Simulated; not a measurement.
# Ta2Se: relaxation, part 2 of 2

The task, for Ta2Se: relax the crystal.

DFT r2SCAN, scalar-relativistic, plane waves, PAW. The steps go on from the part before.

### 3 The relaxation

input.yaml

```yaml
crystal:
  lattice:
    - [3.375, 0.0, 0.0]
    - [0.0, 3.375, 0.0]
    - [0.0, 0.0, 9.832]
  atoms:
    - { symbol: Ta, position: [0.5, 0.0, 0.7553] }
    - { symbol: Ta, position: [0.0, 0.5, 0.2447] }
    - { symbol: Ta, position: [0.5, 0.0, 0.0776] }
    - { symbol: Ta, position: [0.0, 0.5, 0.9224] }
    - { symbol: Se, position: [0.5, 0.0, 0.3665] }
    - { symbol: Se, position: [0.0, 0.5, 0.6335] }
basis:
  ecutwfc: 500
kpoints:
  mp_grid: { grid: [10, 10, 4] }
hamiltonian:
  xc: r2scan
scf:
  occupations: { method: gaussian, width: 0.1 }
output:
  forces: true
  stress: true
  eigenvalues: true
  write_density: true
  write_potential: true
  elf: true
  volumetric_format: npy
relax:
  adjacent_minimum: "off"
  f_tol: 0.02
  max_steps: 70
  cell: { stress_tol: 0.1 }
```

Command:

```sh
$ dft run input.yaml --threads 2 --pin off --max-ram 5120MiB --backend cpu --events-out ev --progress --plain --runs-dir out
```

What it wrote:

```text
Warning: RAYON_NUM_THREADS=2 ignored (pool sized by the plan → 2); use --threads N
Engine: dft, x86_64-unknown-linux-gnu
Pseudopotentials: kind: paw
Pseudopotential: Ta, paw, valence charge 13, recommended cutoff 500 eV (meta_gga), Ta.paw
Pseudopotential: Se, paw, valence charge 16, recommended cutoff 500 eV (meta_gga), Se.paw
Functional definition: r2SCAN
  parameter k0 = 0.174
  parameter k1 = 0.065
  parameter a1 = 4.9479
  exchange = r2scan_x(k0 = k0, k1 = k1, a1 = a1)
  correlation = r2scan_c
Crystal: 6 atoms, lattice volume = 111.993 Å³
Basis set: ecut = 500 eV, 2835 PW (Γ), exchange–correlation on 100×100×288 points (64 copies of the dense FFT grid, shifted against one another)
Bands: 51, of which v1, the nominal top of the filled ones, is band 42 counted from 1 (41 counted from 0)
Symmetry: 16 space group operations
Space group: P4/nmm (ITA 129), of the structure as read, at distance tolerance 4.8e-5 Å
k-points: 63 of 400
Non-local potential: Ta, projectors of the file, l = 0: 3, l = 1: 2, l = 2: 2, l = 3: 1
Non-local potential: Se, projectors of the file, l = 0: 2, l = 1: 2, l = 2: 3, l = 3: 1
PAW form: soft (Blöchl's): semilocal exchange-correlation on the pseudo side does not see the compensation charge
PAW frozen core: Ta, regenerated for the run's functional (the file was generated under x = pbe(κ = 0.804, μ = 0.2195149727645171), c = pbe(β = 0.06672455060314922))
PAW frozen core: Se, regenerated for the run's functional (the file was generated under x = pbe(κ = 0.804, μ = 0.2195149727645171), c = pbe(β = 0.06672455060314922))
PAW one-centre angular grid: Ta, 590 points (default); XC on 160 Gauss nodes
PAW one-centre angular grid: Se, 590 points (default); XC on 160 Gauss nodes
Initial density: superposition of atomic densities (neutral atoms: chi_scale 0, normalization atom), corrected by the library's trained network
Initial wavefunctions: pseudopotential atomic-orbital guess
Functional: x = r2scan, c = r2scan; τ floored in thin density (d = 2e-4 eV/Å³)
SCF iter   1: F=—  HF=-50736.532659 eV  |F-HF|=—  |Δ(HF+E_count)|=         —  Δρ=8.41e-3  dr2=1.47e-1  dr2_τ=8.71e-2  ethr=1.77e-3  ⟨swp⟩=6.0  Hψ=12138  notcnv=0
preconditioner: auto → Kerker (q_TF=auto, 2.601 Å⁻¹)  [metal: Δε(μ)=0.027 eV  Ē_g=7.258 eV  σ=0.100 eV  W_gap=0.15  n_scr=28 (ndim 8)  ℏωp=19.8 eV  f_vac=0.000  D(μ)=3.41/eV (n_scr^D=26)]
SCF iter   2: F=—  HF=-50736.640454 eV  |F-HF|=—  |Δ(HF+E_count)|=   1.08e-1  Δρ=5.37e-3  dr2=4.22e-2  dr2_τ=1.91e-3  ethr=1.76e-4  ⟨swp⟩=2.3  Hψ=5186  notcnv=0  defer=46
SCF iter   3: F=—  HF=-50736.646179 eV  |F-HF|=—  |Δ(HF+E_count)|=   5.72e-3  Δρ=1.56e-3  dr2=1.12e-2  dr2_τ=5.08e-4  ethr=5.02e-5  ⟨swp⟩=2.5  Hψ=3961  notcnv=0  defer=46
SCF iter   4: F=—  HF=-50736.645829 eV  |F-HF|=—  |Δ(HF+E_count)|=   3.50e-4  Δρ=5.97e-4  dr2=1.40e-3  dr2_τ=2.16e-5  ethr=1.33e-5  ⟨swp⟩=2.9  Hψ=5411  notcnv=0  defer=46
SCF iter   5: F=—  HF=-50736.645805 eV  |F-HF|=—  |Δ(HF+E_count)|=   2.41e-5  Δρ=1.95e-4  dr2=3.14e-4  dr2_τ=1.08e-5  ethr=1.66e-6  ⟨swp⟩=2.3  Hψ=4265  notcnv=0  defer=46
SCF iter   6: F=—  HF=-50736.645771 eV  |F-HF|=—  |Δ(HF+E_count)|=   3.37e-5  Δρ=8.20e-5  dr2=4.86e-5  dr2_τ=1.27e-6  ethr=3.73e-7  ⟨swp⟩=2.0  Hψ=5385  notcnv=0  defer=46
SCF iter   7: F=—  HF=-50736.645767 eV  |F-HF|=—  |Δ(HF+E_count)|=   3.98e-6  Δρ=4.07e-5  dr2=5.66e-6  dr2_τ=3.18e-7  ethr=5.78e-8  ⟨swp⟩=2.1  Hψ=3828  notcnv=0  defer=64
SCF iter   8: F=—  HF=-50736.645766 eV  |F-HF|=—  |Δ(HF+E_count)|=   4.92e-7  Δρ=1.42e-5  dr2=4.29e-7  dr2_τ=1.16e-8  ethr=6.74e-9  ⟨swp⟩=2.0  Hψ=4025  notcnv=0  defer=64
SCF iter   9: F=-50736.645767 eV  HF=-50736.645767 eV  |F-HF|=4.45e-9  |Δ(HF+E_count)|=   9.48e-8  Δρ=4.29e-6  dr2=2.19e-8  dr2_τ=1.53e-9  ethr=1.19e-10  ⟨swp⟩=14.5  Hψ=21974  notcnv=0
SCF 1 converged in 9 iterations: F = -50736.645767 eV  dr2 = 2.19e-8
relax step   1: F+E_penalty+E_count = -50736.64576653 eV  Δ(F+E_penalty+E_count) = +0.000e0 eV  max|allowed force component| = 1.884e-1 eV/Å  Δτ_max = 0.0000 Å  P = +0.722 GPa  Ω = 111.993 Å³  (9 SCF iters, dr2 threshold 1.00e-7 eV, accepted)
Crystal: 6 atoms, lattice volume = 117.538 Å³
Basis set: ecut = 500 eV, 2981 PW (Γ), exchange–correlation on 100×100×288 points (64 copies of the dense FFT grid, shifted against one another)
Initial density: handed on by an earlier stage of this run
Initial wavefunctions: those handed on with the density
SCF iter   1: F=—  HF=-50735.924615 eV  |F-HF|=—  |Δ(HF+E_count)|=         —  Δρ=2.50e-2  dr2=3.28e0  dr2_τ=2.94e0  ethr=3.10e-3  ⟨swp⟩=9.0  Hψ=13726  notcnv=0
preconditioner: auto → LDOS  [metal: Δε(μ)=0.008 eV  Ē_g=7.328 eV  σ=0.100 eV  W_gap=0.05  n_scr=28 (ndim 8)  ℏωp=19.4 eV  f_vac=0.059  D(μ)=4.78/eV (n_scr^D=48)  β→1.0]
SCF iter   2: F=—  HF=-50736.746385 eV  |F-HF|=—  |Δ(HF+E_count)|=   8.22e-1  Δρ=1.59e-2  dr2=4.20e-1  dr2_τ=1.54e-2  ethr=3.10e-3  ⟨swp⟩=3.5  Hψ=6712  notcnv=0  defer=137
SCF iter   3: F=—  HF=-50736.654143 eV  |F-HF|=—  |Δ(HF+E_count)|=   9.22e-2  Δρ=3.15e-3  dr2=2.60e-2  dr2_τ=1.40e-3  ethr=4.99e-4  ⟨swp⟩=2.3  Hψ=5927  notcnv=0  defer=137
SCF iter   4: F=—  HF=-50736.653337 eV  |F-HF|=—  |Δ(HF+E_count)|=   8.06e-4  Δρ=1.12e-3  dr2=8.51e-3  dr2_τ=4.44e-4  ethr=3.09e-5  ⟨swp⟩=2.0  Hψ=4727  notcnv=0  defer=137
SCF iter   5: F=—  HF=-50736.653094 eV  |F-HF|=—  |Δ(HF+E_count)|=   2.43e-4  Δρ=4.18e-4  dr2=5.13e-4  dr2_τ=3.36e-5  ethr=1.01e-5  ⟨swp⟩=2.0  Hψ=3998  notcnv=0  defer=137
SCF iter   6: F=—  HF=-50736.653150 eV  |F-HF|=—  |Δ(HF+E_count)|=   5.64e-5  Δρ=1.21e-4  dr2=2.08e-5  dr2_τ=8.67e-7  ethr=6.10e-7  ⟨swp⟩=2.0  Hψ=3885  notcnv=0  defer=137
SCF iter   7: F=—  HF=-50736.653166 eV  |F-HF|=—  |Δ(HF+E_count)|=   1.52e-5  Δρ=2.64e-5  dr2=1.01e-6  dr2_τ=6.96e-8  ethr=2.48e-8  ⟨swp⟩=2.0  Hψ=4613  notcnv=0  defer=137
SCF iter   8: F=-50736.653166 eV  HF=-50736.653166 eV  |F-HF|=2.04e-8  |Δ(HF+E_count)|=   8.58e-8  Δρ=7.54e-6  dr2=7.11e-8  dr2_τ=5.72e-9  ethr=7.14e-10  ⟨swp⟩=17.8  Hψ=31451  notcnv=0
SCF 2 converged in 8 iterations: F = -50736.653166 eV  dr2 = 7.11e-8
relax step   2: F+E_penalty+E_count = -50736.65316562 eV  Δ(F+E_penalty+E_count) = -7.399e-3 eV  max|allowed force component| = 4.374e-1 eV/Å  Δτ_max = 0.1945 Å  P = +0.565 GPa  Ω = 117.538 Å³  energy of the carried Pulay correction = -1.429e-3 eV  (8 SCF iters, dr2 threshold 6.00e-7 eV, accepted)
Crystal: 6 atoms, lattice volume = 116.130 Å³
iter 1 solved again at ethr=3.12e-4 eV; its pass at ethr=3.10e-3 eV (dr2=2.62e-1 eV) is discarded
SCF iter   1: F=—  HF=-50736.611633 eV  |F-HF|=—  |Δ(HF+E_count)|=         —  Δρ=7.66e-3  dr2=2.68e-1  dr2_τ=2.49e-1  ethr=3.12e-4  ⟨swp⟩=1.0  Hψ=13552  notcnv=0
preconditioner: auto → LDOS  [metal: Δε(μ)=0.016 eV  Ē_g=7.182 eV  σ=0.100 eV  W_gap=0.09  n_scr=28 (ndim 8)  ℏωp=19.5 eV  f_vac=0.011  D(μ)=3.48/eV (n_scr^D=26)  β→1.0]
SCF iter   2: F=—  HF=-50736.715111 eV  |F-HF|=—  |Δ(HF+E_count)|=   1.03e-1  Δρ=6.27e-3  dr2=1.54e-1  dr2_τ=2.34e-3  ethr=3.12e-4  ⟨swp⟩=3.0  Hψ=6488  notcnv=0
SCF iter   3: F=—  HF=-50736.684734 eV  |F-HF|=—  |Δ(HF+E_count)|=   3.04e-2  Δρ=1.06e-3  dr2=1.39e-3  dr2_τ=7.19e-5  ethr=1.84e-4  ⟨swp⟩=2.0  Hψ=4852  notcnv=0  defer=32
SCF iter   4: F=—  HF=-50736.685059 eV  |F-HF|=—  |Δ(HF+E_count)|=   3.26e-4  Δρ=2.92e-4  dr2=3.17e-4  dr2_τ=2.34e-5  ethr=1.65e-6  ⟨swp⟩=2.3  Hψ=4779  notcnv=0  defer=32
SCF iter   5: F=—  HF=-50736.685047 eV  |F-HF|=—  |Δ(HF+E_count)|=   1.23e-5  Δρ=1.17e-4  dr2=4.27e-5  dr2_τ=1.94e-6  ethr=3.77e-7  ⟨swp⟩=2.0  Hψ=4510  notcnv=0  defer=32
SCF iter   6: F=—  HF=-50736.685047 eV  |F-HF|=—  |Δ(HF+E_count)|=   3.03e-7  Δρ=3.82e-5  dr2=1.79e-6  dr2_τ=2.51e-7  ethr=5.09e-8  ⟨swp⟩=2.0  Hψ=4077  notcnv=0  defer=32
SCF iter   7: F=-50736.685048 eV  HF=-50736.685049 eV  |F-HF|=5.06e-8  |Δ(HF+E_count)|=   1.09e-6  Δρ=1.16e-5  dr2=2.04e-7  dr2_τ=1.09e-8  ethr=7.14e-10  ⟨swp⟩=14.0  Hψ=26998  notcnv=0
SCF 3 converged in 7 iterations: F = -50736.685048 eV  dr2 = 2.04e-7
  Residual-converged pass: ⟨swp⟩=1.0  Hψ=3465  notcnv=0  max |occ|·‖R‖ = 7.0e-9 eV (tolerance 1.0e-8 eV)  dr2=2.04e-7  dr2_τ=1.09e-8  dr2_onsite=1.28e-8  max |Δocc| = 4.4e-11
relax step   3: F+E_penalty+E_count = -50736.68504848 eV  Δ(F+E_penalty+E_count) = -3.188e-2 eV  max|allowed force component| = 1.582e-1 eV/Å  Δτ_max = 0.0606 Å  P = +0.233 GPa  Ω = 116.130 Å³  energy of the carried Pulay correction = -1.073e-3 eV  (7 SCF iters, dr2 threshold 6.00e-7 eV, accepted)
[... 11 lines left out ...]
relax step   4: F+E_penalty+E_count = -50736.68810974 eV  Δ(F+E_penalty+E_count) = -3.061e-3 eV  max|allowed force component| = 7.760e-2 eV/Å  Δτ_max = 0.0052 Å  P = +0.335 GPa  Ω = 116.136 Å³  energy of the carried Pulay correction = -1.075e-3 eV  (5 SCF iters, dr2 threshold 6.00e-7 eV, accepted)
[... 11 lines left out ...]
relax step   5: F+E_penalty+E_count = -50736.68884381 eV  Δ(F+E_penalty+E_count) = -7.341e-4 eV  max|allowed force component| = 4.694e-2 eV/Å  Δτ_max = 0.0182 Å  P = -0.399 GPa  Ω = 117.118 Å³  energy of the carried Pulay correction = -1.323e-3 eV  (6 SCF iters, dr2 threshold 4.40e-7 eV, accepted)
[... 9 lines left out ...]
relax step   6: F+E_penalty+E_count = -50736.68934773 eV  Δ(F+E_penalty+E_count) = -5.039e-4 eV  max|allowed force component| = 3.707e-3 eV/Å  Δτ_max = 0.0034 Å  P = +0.012 GPa  Ω = 116.920 Å³  energy of the carried Pulay correction = -1.273e-3 eV  (5 SCF iters, dr2 threshold 5.03e-7 eV, accepted)
Basis set: ecut = 500 eV, 2981 PW (Γ), exchange–correlation on 100×100×300 points (64 copies of the dense FFT grid, shifted against one another)
Initial wavefunctions: pseudopotential atomic-orbital guess (no wavefunctions were taken with the density)
iter 1 solved again at ethr=1.89e-8 eV; its pass at ethr=3.10e-3 eV (dr2=1.59e-5 eV) is discarded
SCF iter   1: F=—  HF=-50736.690332 eV  |F-HF|=—  |Δ(HF+E_count)|=         —  Δρ=2.13e-4  dr2=2.44e-6  dr2_τ=1.43e-5  ethr=1.89e-8  ⟨swp⟩=4.1  Hψ=22582  notcnv=0
preconditioner: auto → LDOS  [metal: Δε(μ)=0.030 eV  Ē_g=7.205 eV  σ=0.100 eV  W_gap=0.16  n_scr=28 (ndim 8)  ℏωp=19.4 eV  f_vac=0.026  D(μ)=3.65/eV (n_scr^D=26)  β→1.0]
SCF iter   2: F=—  HF=-50736.690664 eV  |F-HF|=—  |Δ(HF+E_count)|=   3.32e-4  Δρ=1.10e-5  dr2=2.49e-7  dr2_τ=1.45e-8  ethr=2.90e-9  ⟨swp⟩=2.6  Hψ=5017  notcnv=0
SCF iter   3: F=—  HF=-50736.690664 eV  |F-HF|=—  |Δ(HF+E_count)|=   1.99e-8  Δρ=5.70e-6  dr2=1.31e-7  dr2_τ=4.40e-9  ethr=2.97e-10  ⟨swp⟩=2.0  Hψ=5614  notcnv=0
SCF iter   4: F=—  HF=-50736.690664 eV  |F-HF|=—  |Δ(HF+E_count)|=   1.41e-8  Δρ=2.25e-6  dr2=1.28e-8  dr2_τ=3.29e-10  ethr=1.55e-10  ⟨swp⟩=2.0  Hψ=3909  notcnv=0
SCF iter   5: F=—  HF=-50736.690664 eV  |F-HF|=—  |Δ(HF+E_count)|=   2.60e-9  Δρ=6.93e-7  dr2=2.42e-9  dr2_τ=1.94e-11  ethr=1.52e-11  ⟨swp⟩=2.0  Hψ=4124  notcnv=0
SCF iter   6: F=-50736.690664 eV  HF=-50736.690664 eV  |F-HF|=1.38e-10  |Δ(HF+E_count)|=  1.53e-10  Δρ=1.92e-7  dr2=1.30e-10  dr2_τ=1.54e-12  ethr=1.00e-12  ⟨swp⟩=6.5  Hψ=17279  notcnv=0
SCF 7 converged in 6 iterations: F = -50736.690664 eV  dr2 = 1.30e-10
relax step   7: F+E_penalty+E_count = -50736.69066429 eV  Δ(F+E_penalty+E_count) = -1.317e-3 eV  max|allowed force component| = 3.141e-3 eV/Å  Δτ_max = 0.0000 Å  P = +0.017 GPa  Ω = 116.920 Å³  stress off target by 2.15e-2 GPa  SCF on the basis re-selected at this cell (its energy is not comparable with the rows above)  (6 SCF iters)
basis re-selected at this cell: Δ(F+E_penalty+E_count) = -1.317e-3 eV, ΔP = +0.005 GPa vs the last step (what re-selecting the basis moved, of the pressure what is left beyond the Pulay correction that the steps carried, after the strain that the cell walked since its last selection, with what the two solves' SCF thresholds leave and, on support functions, any second-order correction that the steps lacked; it is no measure of the basis error at this ecutwfc). The dense FFT grid was sized anew with the basis: this SCF ran on 25×25×75 points, the steps before it on 25×25×72, so part of this shift can come from that change (see relax.cell in the input reference). This SCF's stress stands 2.15e-2 GPa from its target on what of the cell is left free (relax.cell.stress_tol is 1.00e-1 GPa) and its largest allowed force component is 3.14e-3 eV/Å (relax.f_tol is 2.00e-2 eV/Å): within both
SCF converged after 6 iterations
Free energy (F): -50736.690664 eV
Harris-Foulkes:  -50736.690664 eV  (|F-HF|=1.38e-10)
Internal energy: -50736.672404 eV  (E = F + TS)
E sigma→0 (E₀):  -50736.681534 eV
Entropy (-TS):   -0.018260 eV (-3.043 meV/atom)
Fermi energy:    16.028089 eV
--- Per-component energies (eV) ---
  E_band       = -1229.613170
  E_kinetic    = 1709.615177
  E_local      = -7342.159120  (includes V_loc(G=0)·N_el)
  E_nonlocal   = -1130.420297
  E_hartree    = 3325.236820
  E_xc         = -1016.659816
  E_vxc        = -1102.702636  (∫ρ·V_xc dr)
  E_paw        = -37542.778442  (= ΣΔE_a)
  E_vpaw       = -69.459885  (= ΣTr[D̂ρ^β])
  E_aug_tail   = -0.000111  (compensation charges beyond the density's cutoff)
  E_vtau       = 55.040342  (kinetic-family band-sum trace: ∫τ·v_τ [+ j·A + Jᵃ·Aᵃ] dr)
  E_ewald      = -8732.951954
  E_core_change = -6.554662  (= ΣΔE_core)
  E_smearing   = -0.018260  (= −TS)
  E_closure    = 0.000000  (closes the sum)
  Σ components = -50736.690664   (vs F -50736.690664, Δ=0.00e0)
--- Forces (eV/Å), atoms counted from 1 ---
  atom   1  Ta    -0.00000000     0.00000000    -0.00094970
  atom   2  Ta    -0.00000000     0.00000000     0.00094970
  atom   3  Ta    -0.00000000     0.00000000    -0.00287291
  atom   4  Ta     0.00000000     0.00000000     0.00287291
  atom   5  Se     0.00000000     0.00000000     0.00314073
  atom   6  Se     0.00000000     0.00000000    -0.00314073
  max |Σ_I F_I| component: 8.67e-19 eV/Å
--- Stress (GPa, compression-positive) ---
        0.014771       0.000000       0.000000
        0.000000       0.014771       0.000000
        0.000000       0.000000       0.021529
  P = ⅓ Tr σ = 0.0170 GPa (0.170 kbar)
--- Band table (eV; the first three rows and the last of 63) ---
  k-point 0: bands = ["-54.3250", "-54.3241", "-53.3365", "-53.2148", "-33.8154", "-33.8153", "-33.8091", "-33.8091", "-33.8088", "-33.8088", "-33.7959", "-33.7959", "-33.7908", "-33.7907", "-20.2391", "-20.2391", "-20.2207", "-20.2207", "-20.1800", "-20.1305", "-19.4676", "-19.2741", "-19.2741", "-19.0452", "-18.7891", "-18.7891", "-0.1697", "0.1608", "7.9018", "9.9095", "10.1670", "11.6702", "11.8078", "12.6810", "12.8177", "12.8177", "13.0801", "13.0801", "14.9171", "15.8887", "16.2065", "16.2065", "16.3519", "16.3519", "16.7627", "17.4153", "17.7771", "18.3776", "18.5103", "18.5103", "18.6111"]
  k-point 1: bands = ["-54.3250", "-54.3241", "-53.3365", "-53.2148", "-33.8154", "-33.8153", "-33.8091", "-33.8091", "-33.8088", "-33.8088", "-33.7959", "-33.7959", "-33.7908", "-33.7907", "-20.2391", "-20.2391", "-20.2207", "-20.2207", "-20.1801", "-20.1304", "-19.4675", "-19.2741", "-19.2741", "-19.0452", "-18.7891", "-18.7891", "-0.1571", "0.1461", "8.0524", "9.2437", "10.7736", "11.6718", "11.7979", "12.6760", "12.8249", "12.8249", "13.0718", "13.0718", "14.9266", "15.8890", "16.2063", "16.2063", "16.3467", "16.3467", "16.7619", "17.0866", "17.6500", "18.3577", "18.5449", "18.5449", "18.6122"]
  k-point 2: bands = ["-54.3250", "-54.3241", "-53.3365", "-53.2148", "-33.8154", "-33.8153", "-33.8091", "-33.8091", "-33.8088", "-33.8088", "-33.7959", "-33.7959", "-33.7908", "-33.7907", "-20.2391", "-20.2391", "-20.2207", "-20.2207", "-20.1802", "-20.1303", "-19.4675", "-19.2741", "-19.2741", "-19.0452", "-18.7891", "-18.7891", "-0.1431", "0.1300", "8.3520", "8.7228", "11.1009", "11.6735", "11.7782", "12.6711", "12.8326", "12.8326", "13.0629", "13.0629", "14.9361", "15.8893", "16.2061", "16.2061", "16.3415", "16.3415", "16.7610", "16.8031", "17.5572", "18.3380", "18.5806", "18.5806", "18.6134"]
  k-point 62: bands = ["-54.3096", "-54.3096", "-53.2654", "-53.2654", "-33.8133", "-33.8133", "-33.8101", "-33.8101", "-33.8097", "-33.8097", "-33.7977", "-33.7977", "-33.7853", "-33.7853", "-20.4495", "-20.4495", "-20.4064", "-20.4064", "-20.0844", "-20.0844", "-19.4837", "-19.4837", "-19.2557", "-19.2557", "-18.8216", "-18.8216", "1.4757", "1.4757", "9.5082", "9.5082", "9.8713", "9.8713", "10.6833", "10.6833", "12.6194", "12.6194", "13.7653", "13.7653", "13.9977", "13.9977", "15.4115", "15.4115", "17.1402", "17.1402", "19.1259", "19.1259", "19.3703", "19.3703", "19.4298", "19.4298", "20.1695"]
--- Relaxed structure (6 steps of the walk, 6 accepted, 1 SCFs on fresh bases) ---
  F+E_penalty+E_count = -50736.69066429 eV   max|allowed force component| = 3.141e-3 eV/Å   (the final SCF, on the basis selected at the relaxed cell)
  cell:  # Å, volume = 116.9203 Å³
    - [3.3771374948492876, -1.3485005297443282e-34, 0.0]
    - [-1.3485005297443282e-34, 3.3771374948492876, 0.0]
    - [0.0, 0.0, 10.25161969034548]
  atoms:
    - { symbol: Ta, position: [0.5, 3.86374834522131e-36, 0.7669339506734434] }
    - { symbol: Ta, position: [1.0253793685395006e-35, 0.5, 0.23306604932655675] }
    - { symbol: Ta, position: [0.5, -3.269325522879563e-36, 0.07435357803621769] }
    - { symbol: Ta, position: [4.591916302589937e-35, 0.5, 0.9256464219637824] }
    - { symbol: Se, position: [0.5, -5.052593989904781e-36, 0.3516411675465588] }
    - { symbol: Se, position: [-4.6810797259411977e-35, 0.5, 0.6483588324534412] }
```

Wall time 2.4 min (2 threads of Intel Xeon Platinum 8488C (Sapphire Rapids), shared host); peak memory 0.97 GiB.

Step by step:

```
step  energy from step 1 (eV/cell)  largest force component (eV/Å)  pressure (GPa)  volume (Å³)
   1                        0.0000                          0.1884            0.72       111.99
   2                       -0.0074                          0.4374            0.57       117.54
   3                       -0.0393                          0.1582            0.23       116.13
   4                       -0.0423                          0.0776            0.34       116.14
   5                       -0.0431                          0.0469           -0.40       117.12
   6                       -0.0436                          0.0037            0.01       116.92
   7                       -0.0449                          0.0031            0.02       116.92
```

Step 1 is the start. Step 7 repeats the geometry before it on a plane-wave basis chosen anew for that cell, so its energy need not be comparable with the rows above.

|  | before | after | change |
| --- | --- | --- | --- |
| a (Å) | 3.375 | 3.377 | +0.1 % |
| b (Å) | 3.375 | 3.377 | +0.1 % |
| c (Å) | 9.832 | 10.252 | +4.3 % |
| volume (Å³/atom) | 18.67 | 19.49 | +4.4 % |
| shortest distance (Å) | 2.670 | 2.680 | +0.4 % |
| space group (0.01 Å) | P4/nmm | P4/nmm | same |

The run keeps the 16 symmetry operations of the start, so it could not have lowered the symmetry.

Density in a lattice plane of the grid's cell (edges 3.38 and 10.25 Å, at 0.000 of the third edge), which holds Ta and Se.

Ten even steps from '0' (0.02 e/Å³) to '9' (39.03 e/Å³):
```
00000000
00000000
00000000
00001000
00010100
00000000
00000000
00000000
00000000
00000000
00000000
00001000
00029200
00001000
00000000
00000000
00000000
00011100
00011100
00000000
```
Columns run along the first of these edges and rows up along the second, over one cell in 8 and 20 even steps from the bottom left corner. Atoms in the plane (fractional): Ta at (0.50, 0.77), Ta at (0.50, 0.07), Se at (0.50, 0.35).

ELF in the same plane.

Ten even steps from ' ' (0.01) to '@' (0.84):
```
++++++--::--++++
++****++==++****
##**----++----**
**--==%%++%%==--
--..++##..##++..
....::##%%##::..
................
    ..      ..  
                
    ..==++==..  
  ::##@@@@@@##::
  ++@@@@##@@@@++
..**@@++..++@@**
..++%%##++##%%++
--==**######**==
**++==::..::==++
##++::==**==::++
++::==##--##==::
++::==##--##==::
**==::==**==::==
```
Columns run along the first of these edges and rows up along the second, over one cell in 8 and 20 even steps from the bottom left corner. Atoms in the plane (fractional): Ta at (0.50, 0.77), Ta at (0.50, 0.07), Se at (0.50, 0.35).

Both are smooth fields of the valence electrons: close to the nuclei they are not physical.

Maxima of ELF outside the ion cores: 0.86 beside Se, off the lines to its neighbours, 0.9 Å from Se; 0.62 between the atoms, 1.8 Å from Ta.

### 4 Summary of results

The summary covers parts 1 to 2. Changes of volume or cell count from the first structure of part 1.

| quantity | value |
| --- | --- |
| relaxed cell | a = 3.377 Å, b = 3.377 Å, c = 10.252 Å, α = 90.00°, β = 90.00°, γ = 90.00° |
| space group (0.01 Å) | P4/nmm (No. 129) |
| volume | 19.49 Å³/atom |
| formation energy (elements from runs with the same settings, not shown) | -0.53 eV/atom |

**Reading.** The relaxed volume is 4.4 % larger than at the start. The shape changed too: the edges of the input's cell moved by +0.1, +0.1, +4.3 %. One edge grew alone, across layers that this level holds without a dispersion term. The runs treat Ta without spin-orbit coupling. Layers here are held mostly by dispersion, which this level lacks, so their spacing and the stiffness across them are unreliable there.
